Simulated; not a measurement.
**SnSe: response to strain**

Aim: deform SnSe (equal xx and yy strain of -2 %) and compute stress, forces and field gradients with LAPW, PAW and all-electron datasets made for the crystal.

Computed with an electronic-structure code (DFT PBE, scalar-relativistic, unless a step's input says otherwise).

## (1) The structure to begin with

The structure is cubic, space group Fm-3m (No. 225). Conventional cell: a = 6.020 Å, b = 6.020 Å, c = 6.020 Å, α = 90.00°, β = 90.00°, γ = 90.00°. Sn (site symmetry m-3m) has 6 Se at 3.01 Å as nearest neighbours. Around Se (site symmetry m-3m) lie 6 Sn at 3.01 Å.

Structure file:

```cif
data_structure
_symmetry_space_group_name_H-M 'Fm-3m'
_symmetry_Int_Tables_number 225
_cell_length_a 6.0200
_cell_length_b 6.0200
_cell_length_c 6.0200
_cell_angle_alpha 90.000
_cell_angle_beta 90.000
_cell_angle_gamma 90.000
_cell_volume 218.17
loop_
_atom_site_label
_atom_site_type_symbol
_atom_site_symmetry_multiplicity
_atom_site_Wyckoff_symbol
_atom_site_fract_x
_atom_site_fract_y
_atom_site_fract_z
_atom_site_occupancy
Sn1 Sn 4 a 0.00000 0.00000 0.00000 1
Se1 Se 4 b 0.50000 0.00000 0.00000 1
```

The file gives the conventional cell by its symmetry; the runs use the cell typed in the input.

Atoms are numbered in the order of the input: Sn1, Se2.

## (2) The deformed structure

Space group Fm-3m before, I4/mmm after.

## (3) Full-potential LAPW

input.yaml reads:

```yaml
crystal:
  lattice:
    - [0.0, 2.9498, 3.01]
    - [2.9498, 0.0, 3.01]
    - [2.9498, 2.9498, 0.0]
  atoms:
    - { symbol: Sn, position: [0.0, 0.0, 0.0] }
    - { symbol: Se, position: [0.5, 0.5, 0.5] }
kpoints:
  mp_grid: { grid: [9, 9, 9] }
  band_path:
    path:
      - [0.0, 0.0, 0.0]
      - [0.0, 0.5, 0.5]
      - [0.25, 0.75, 0.5]
      - [0.0, 0.5, 0.0]
      - [0.0, 0.0, 0.0]
      - [0.5, 0.5, 0.0]
      - [0.37005, 0.62995, 0.0]
      - [-0.37005, 0.37005, 0.0]
      - [0.0, 0.0, 0.0]
    npoints: 5
scf:
  occupations: { method: fermi_dirac, width: 0.02 }
hamiltonian:
  xc: pbe
  pseudopotentials: { kind: all_electron, lapw: { basis_error: 0.00025 } }
output:
  forces: true
  stress: true
  eigenvalues: true
```

On the command line:

```bash
> dft run input.yaml --threads 1 --pin off --max-ram 3072MiB --backend cpu --events-out ev --progress --plain --runs-dir out
```

Output, cut to the lines that bear on the results:

```text
LAPW: plane waves up to 7.879 Å⁻¹, error target 2.5e-4 eV per atom; small_component_spin mean_spin; Se in spheres of 1.414 Å, 24 of its electrons in bands, Dirac shells []; Sn in spheres of 1.536 Å, 22 of its electrons in bands, Dirac shells []
[...]
Pseudopotentials: kind: all_electron
Pseudopotential: Sn, LAPW, valence charge 22, Koelling and Harmon's equation, gaussian nucleus
Pseudopotential: Se, LAPW, valence charge 24, Koelling and Harmon's equation, gaussian nucleus
Functional definition: PBE
[...]
Crystal: 2 atoms, lattice volume = 52.382 Å³
Basis set: ecut = 236.53793782161202 eV, 427 PW (Γ), exchange–correlation at level 2
Bands: 28, of which v1, the nominal top of the filled ones, is band 23 counted from 1 (22 counted from 0)
Symmetry: 16 space group operations
Space group: I4/mmm (ITA 139), of the structure as read, at distance tolerance 3.7e-5 Å
k-points: 75 of 729
[...]
SCF iter   1: F=—  HF=-234216.094448 eV  |F-HF|=—  |Δ(HF+E_count)|=         —  Δρ=2.14e-2  dr2=5.24e-1  ethr=1.14e-3  ⟨swp⟩=2.2  Hψ=13243  notcnv=0
[...]
SCF iter   7: F=-234215.931559 eV  HF=-234215.931559 eV  |F-HF|=9.81e-9  |Δ(HF+E_count)|=   4.11e-7  Δρ=4.63e-6  dr2=1.18e-8  ethr=1.30e-10  ⟨swp⟩=3.0  Hψ=6567  notcnv=0
[...]
NSCF: frozen V_eff on 41 k-points
SCF converged after 7 iterations
Free energy (F): -234215.931559 eV
[...]
E sigma→0 (E₀):  -234215.931559 eV
Entropy (-TS):   -0.000000 eV (-0.000 meV/atom)
Fermi energy:    11.777592 eV
[...]
--- Forces (eV/Å), atoms counted from 1 ---
  atom   1  Sn    -0.00000000     0.00000000    -0.00000000
  atom   2  Se     0.00000000     0.00000000    -0.00000000
[...]
--- Stress (GPa, compression-positive) ---
        4.360830       0.000000       0.000000
        0.000000       4.360830       0.000000
        0.000000       0.000000       1.527984
  P = ⅓ Tr σ = 3.4165 GPa (34.165 kbar)
--- Band table (eV; the first three rows and the last of 75) ---
[...]
```

Wall time 29 s (1 thread of Arm Neoverse V1, shared host); peak memory 0.46 GiB.

In short: pressure 3.42 GPa; gap 0.28 eV.

## (4) PAW with frozen cores

input.yaml reads:

```yaml
crystal:
  lattice:
    - [0.0, 2.9498, 3.01]
    - [2.9498, 0.0, 3.01]
    - [2.9498, 2.9498, 0.0]
  atoms:
    - { symbol: Sn, position: [0.0, 0.0, 0.0] }
    - { symbol: Se, position: [0.5, 0.5, 0.5] }
kpoints:
  mp_grid: { grid: [9, 9, 9] }
scf:
  occupations: { method: fermi_dirac, width: 0.02 }
hamiltonian:
  xc: pbe
  pseudopotentials: { kind: paw }
output:
  forces: true
  stress: true
  eigenvalues: true
  efg: { contact_densities: true }
```

On the command line:

```bash
> dft run input.yaml --threads 1 --pin off --max-ram 3072MiB --backend cpu --events-out ev --progress --plain --runs-dir out
```

Output, cut to the lines that bear on the results:

```text
Sn: output.efg is read without spin–orbit coupling, which moves field gradients at and beside such atoms by some per cent and up to a factor of two; PAW files take it under magnetization.noncollinear and magnetization.spin_orbit
[...]
Pseudopotentials: kind: paw
Pseudopotential: Sn, paw, valence charge 14, recommended cutoff 420 eV (normal)
Pseudopotential: Se, paw, valence charge 16, recommended cutoff 420 eV (normal)
Functional definition: PBE
[...]
Crystal: 2 atoms, lattice volume = 52.382 Å³
Basis set: ecut = 420 eV, 999 PW (Γ), exchange–correlation on 60×60×60 points (8 copies of the dense FFT grid, shifted against one another)
Bands: 19, of which v1, the nominal top of the filled ones, is band 15 counted from 1 (14 counted from 0)
Symmetry: 16 space group operations
Space group: I4/mmm (ITA 139), of the structure as read, at distance tolerance 3.7e-5 Å
k-points: 75 of 729
[...]
  atom   1  Sn    -0.00000000    -0.00000000    -0.00000000
  atom   2  Se     0.00000000     0.00000000    -0.00000000
[...]
--- Stress (GPa, compression-positive) ---
        4.367308       0.000000       0.000000
        0.000000       4.367308       0.000000
        0.000000       0.000000       1.532765
  P = ⅓ Tr σ = 3.4225 GPa (34.225 kbar)
--- PAW observables at the nuclei: V_zz in 10²¹ V/m², potentials from the cell's mean, atoms counted from 1 ---
  atom   1  Sn V_zz =    +2.913862   η = 0.0000   by run symmetry: allowed
            electrostatic potential = -8172.180226 V   contact ρ = 1236484.380820 e/Å³
  atom   2  Se V_zz =    +0.313250   η = 0.0000   by run symmetry: allowed
            electrostatic potential = -4712.070471 V   contact ρ = 262889.934507 e/Å³
--- Band table (eV; the first three rows and the last of 75) ---
  k-point 0: bands = ["-38.0930", "-38.0913", "-38.0909", "-38.0899", "-38.0899", "-11.9251", "-11.9235", "-11.9235", "-11.9188", "-11.9172", "-4.4701", "4.7516", "7.3076", "7.3076", "7.5029", "13.8300", "14.3210", "14.3210", "15.4026"]
[...]
```

Wall time 6.3 s (1 thread of Arm Neoverse V1, shared host); peak memory 0.41 GiB.

In short: pressure 3.42 GPa; gap on the k mesh 0.43 eV (an odd mesh misses the zone boundary); Vzz Sn1 2.91 (η = 0.00), Se2 0.31 (η = 0.00) (10²¹ V/m²).

## (5) Datasets made for this crystal

Edit input.yaml of step 4 so:

```diff
@@ -14,3 +14,3 @@
   xc: pbe
-  pseudopotentials: { kind: paw }
+  pseudopotentials: { kind: all_electron, datasets: crystal }
 output:
```

On the command line:

```bash
> dft run input.yaml --threads 1 --pin off --max-ram 3072MiB --backend cpu --events-out ev --progress --plain --runs-dir out
```

Output, cut to the lines that bear on the results:

```text
[...]
Sn: output.efg is read without spin–orbit coupling, which moves field gradients at and beside such atoms by some per cent and up to a factor of two; PAW files take it under magnetization.noncollinear and magnetization.spin_orbit
[...]
Pseudopotentials: kind: all_electron
Pseudopotential: Sn, paw, valence charge 14, recommended cutoff 240 eV (normal), Koelling and Harmon's equation, gaussian nucleus
Pseudopotential: Se, paw, valence charge 6, recommended cutoff 240 eV (normal), Koelling and Harmon's equation, gaussian nucleus
Functional definition: PBE
[...]
Crystal: 2 atoms, lattice volume = 52.382 Å³
Basis set: ecut = 240 eV, 443 PW (Γ), exchange–correlation on 48×48×48 points (8 copies of the dense FFT grid, shifted against one another)
Bands: 14, of which v1, the nominal top of the filled ones, is band 10 counted from 1 (9 counted from 0)
Symmetry: 16 space group operations
[...]
--- Forces (eV/Å), atoms counted from 1 ---
  atom   1  Sn    -0.00000000     0.00000000     0.00000000
  atom   2  Se     0.00000000     0.00000000     0.00000000
[...]
--- Stress (GPa, compression-positive) ---
        4.360578       0.000000       0.000000
        0.000000       4.360578      -0.000000
        0.000000      -0.000000       1.527423
  P = ⅓ Tr σ = 3.4162 GPa (34.162 kbar)
--- PAW observables at the nuclei: V_zz in 10²¹ V/m², potentials from the cell's mean, atoms counted from 1 ---
  atom   1  Sn V_zz =    +2.972033   η = 0.0000   by run symmetry: allowed
            electrostatic potential = -8172.123721 V   contact ρ = 1236396.450323 e/Å³
  atom   2  Se V_zz =    +0.307435   η = 0.0000   by run symmetry: allowed
            electrostatic potential = -4712.035920 V   contact ρ = 262960.376607 e/Å³
--- Band table (eV; the first three rows and the last of 75) ---
  k-point 0: bands = ["-10.1336", "-10.1322", "-10.1322", "-10.1286", "-10.1270", "-2.6753", "6.5470", "9.1022", "9.1022", "9.2976", "15.6254", "16.1160"]
[...]
```

Wall time 7.7 s (1 thread of Arm Neoverse V1, shared host); peak memory 0.43 GiB.

Result: pressure 3.42 GPa; gap on the k mesh 0.43 eV (an odd mesh misses the zone boundary); Vzz Sn1 2.97 (η = 0.00), Se2 0.31 (η = 0.00) (10²¹ V/m²).

## (6) Stress and forces compared

Stress (GPa, compression positive):

```csv
method,xx,yy,zz,yz,xz,xy
LAPW,4.36,4.36,1.53,0.00,0.00,0.00
PAW,4.37,4.37,1.53,0.00,0.00,0.00
crystal datasets,4.36,4.36,1.53,0.00,0.00,0.00
```

| method | pressure (GPa) | gap on the k mesh (eV) | Vzz Sn1 (10²¹ V/m²) | Vzz Se2 (10²¹ V/m²) | SCF cycles, all passes |
| --- | --- | --- | --- | --- | --- |
| LAPW | 3.42 | 0.43 | – | – | 7 |
| PAW | 3.42 | 0.43 | 2.91 | 0.31 | 6 |
| crystal datasets | 3.42 | 0.43 | 2.97 | 0.31 | 8 |

## (7) What came out

| quantity | value |
| --- | --- |
| pressure | LAPW 3.42, PAW 3.42, crystal datasets 3.42 GPa |
| largest shear or deviatoric stress (LAPW) | 1.89 GPa |

What this shows: The largest part of the stress beyond the pressure is 1.89 GPa in size, in the zz component; the atoms are carried along and not relaxed. No run of the undeformed cell stands beside it, so the pressure holds what the given cell had before the change. PAW: stress within 0.01 GPa of LAPW. Crystal datasets: stress within 0.01 GPa of LAPW.
